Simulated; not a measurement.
# CH3GaO: inputs that go wrong

3 inputs were typed for CH3GaO. Each is run as it stands; the log then has to tell whether the result can be used.

Computed with an electronic-structure code, Gaussian basis. Level: the settings change from run to run.

### Step 1. The molecule

The geometry comes from an earlier relaxation with PBE0-D4 in a triple-zeta def2 set; it is a stationary point.

SMILES `O=[CH][GaH2]`, 6 atoms, charge 0, spin multiplicity 1.

Atoms are counted from 1 here; the program's logs count them from 0.

Bond lengths: O1–C2 1.210 Å, C2–Ga3 2.014 Å, C2–H4 1.116 Å, Ga3–H5 1.566 Å, Ga3–H6 1.566 Å. Angles: O1–C2–Ga3 111.7°, O1–C2–H4 119.0°, Ga3–C2–H4 129.3°, C2–Ga3–H5 118.4°, C2–Ga3–H6 118.4°, H5–Ga3–H6 122.4°.

### Step 2. Attempt 1

The input, in.yaml:

```yaml
crystal:
  periodic: [false, false, false]
  atoms:
    - {symbol: O, position_ang: [0.129496, -1.671103, 0.763385]}
    - {symbol: Xx, position_ang: [-0.434045, -0.980321, -0.055209]}
    - {symbol: Ga, position_ang: [0.300828, 0.894314, -0.077760]}
    - {symbol: H, position_ang: [-1.249400, -1.427717, -0.671383]}
    - {symbol: H, position_ang: [1.567469, 1.188411, -0.950378]}
    - {symbol: H, position_ang: [-0.272348, 1.932315, 0.945145]}
basis:
  gaussian: {orbitals: def2-mTZVPP}
magnetization: {spin_polarized: true, initial_magnetization: 2}
hamiltonian: {xc: {name: HF}}
accuracy: high
output: {forces: true}
```

Started as:

```console
dft run in.yaml --threads 2 --pin off --events-out ev --progress --plain --max-ram 4352MiB
```

The log of the run:

```text
Error: YAML parse error: error: line 5 column 16: `Xx` is not an element symbol (H … Og, case-exact)
 --> <input>:5:16
  |
3 |   atoms:
4 |     - {symbol: O, position_ang: [0.129496, -1.671103, 0.763385]}
5 |     - {symbol: Xx, position_ang: [-0.434045, -0.980321, -0.055209]}
  |                ^ `Xx` is not an element symbol (H … Og, case-exact)
6 |     - {symbol: Ga, position_ang: [0.300828, 0.894314, -0.077760]}
7 |     - {symbol: H, position_ang: [-1.249400, -1.427717, -0.671383]}
  |
```

It took 0.05 s on 2 threads of Arm Neoverse V1, shared host.

What is wrong: Refused before any calculation. An element symbol is wrong. It also asks for charge 0 and multiplicity 3, another species or state than the molecule above. Fix: correct the symbol, and set charge and spin to those of the species named.

### Step 3. Attempt 2

The input, in.yaml:

```yaml
crystal:
  periodic: [false, false, false]
  atoms:
    - {symbol: O, position_ang: [0.236109, -1.583153, 0.815230]}
    - {symbol: C, position_ang: [-0.393537, -0.968277, 0.018729]}
    - {symbol: Ga, position_ang: [0.313435, 0.876766, 0.057086]}
    - {symbol: H, position_ang: [-1.122030, -1.512440, -0.606090]}
    - {symbol: H, position_ang: [1.419899, 1.120627, -0.965560]}
    - {symbol: H, position_ang: [-0.379728, 1.840587, 0.882584]}
basis:
  gaussian: {orbitals: aug-pcseg-2}
hamiltonian: {xc: {name: HF}}
correlation: {method: mp2, frozen_orbitals: {O: 9}}
output: {forces: true}
```

The command is unchanged.

The log of the run:

```text
Functional definition: HF
  name "HF"
  cite "Fock, Z. Phys. 61, 126 (1930) doi:10.1007/BF01340294"
  parent pbe
  exchange = exact_x
  correlation = 0
Error: "frozen_orbitals" has no count for C
```

It took 0.05 s on 2 threads of Arm Neoverse V1, shared host.

What is wrong: The program refused the input. Frozen orbitals are typed for one element alone, and the program wants a count for each. Its coordinates are also moved off the relaxed structure. To mend it, leave frozen_orbitals out, or give every element a count that its core really has.

### Step 4. Attempt 3

The input, in.yaml:

```yaml
crystal:
  periodic: [false, false, false]
  atoms:
    - {symbol: O, position_ang: [0.129496, -1.671103, 0.763385]}
    - {symbol: C, position_ang: [-0.434045, -0.980321, -0.055209]}
    - {symbol: Ga, position_ang: [0.300828, 0.894314, -0.077760]}
    - {symbol: H, position_ang: [-1.249400, -1.427717, -0.671383]}
    - {symbol: H, position_ang: [0.027652, 1.932315, 0.945145]}
    - {symbol: H, position_ang: [-0.272348, 1.932315, 0.945145]}
basis:
  gaussian: {orbitals: x2c-TZVPPall}
hamiltonian: {xc: {name: HF}}
output: {forces: true}
```

Launched as before.

The log of the run, cut to the lines that bear on the results:

```text
Functional definition: HF
  name "HF"
  cite "Fock, Z. Phys. 61, 126 (1930) doi:10.1007/BF01340294"
  parent pbe
[...]
1075 factors; their error is unknown
[...]
mean field -55949.87920462 eV, -2056.1201365795 hartree, gradient 2.7e-5 eV, S^2 0.000000; 0 other end points of the search recorded, 0 dependent functions left out
[...]
reference -55949.87920462 eV, -2056.1201365795 hartree; 24, 24 occupied and 128, 128 virtual orbitals, 1075 factors
Total energy: -55949.87920462 eV, -2056.1201365795 hartree
Relativity: scalar
Atom 0 at     0.129496    -1.671103     0.763385 Å, force    -0.379653     0.570231    -1.340767 eV/Å
Atom 1 at    -0.434045    -0.980321    -0.055209 Å, force    -1.477166    -1.126075     2.455583 eV/Å
Atom 2 at     0.300828     0.894314    -0.077760 Å, force     4.137965    -3.476008    -6.500296 eV/Å
Atom 3 at    -1.249400    -1.427717    -0.671383 Å, force     0.625937    -0.072105    -0.079933 eV/Å
Atom 4 at     0.027652     1.932315     0.945145 Å, force   112.906185     2.609348     2.952202 eV/Å
Atom 5 at    -0.272348     1.932315     0.945145 Å, force  -115.813268     1.494609     2.513211 eV/Å
Dipole moment:    -0.652135     0.593671     0.190741 e Å
```

Wall time 2.5 s (2 threads of Arm Neoverse V1, shared host); peak memory 0.29 GiB.

Diagnosis: It ended without an error, which proves nothing about the input. One atom was put on top of another. The shortest distance is 0.30 Å (H5–H6), against 1.12 Å in the relaxed molecule. Its energy is no property of the relaxed molecule. Fix: restore the atom's position.

### Step 5. Summary

```
attempt            level      ended                                                                                    cause    time
      1   HF/def2-mTZVPP    refused                                                               an element symbol is wrong  0.05 s
      2  MP2/aug-pcseg-2    refused  frozen orbitals are typed for one element alone, and the program wants a count for each  0.05 s
      3  HF/x2c-TZVPPall  converged                                                       one atom was put on top of another   2.5 s
```

In words: 2 refused, 1 converged. A refusal costs next to no computing time. The dangerous case is the input that converges on a wrong geometry, charge, spin, basis or grid: often only a look at the input shows it.
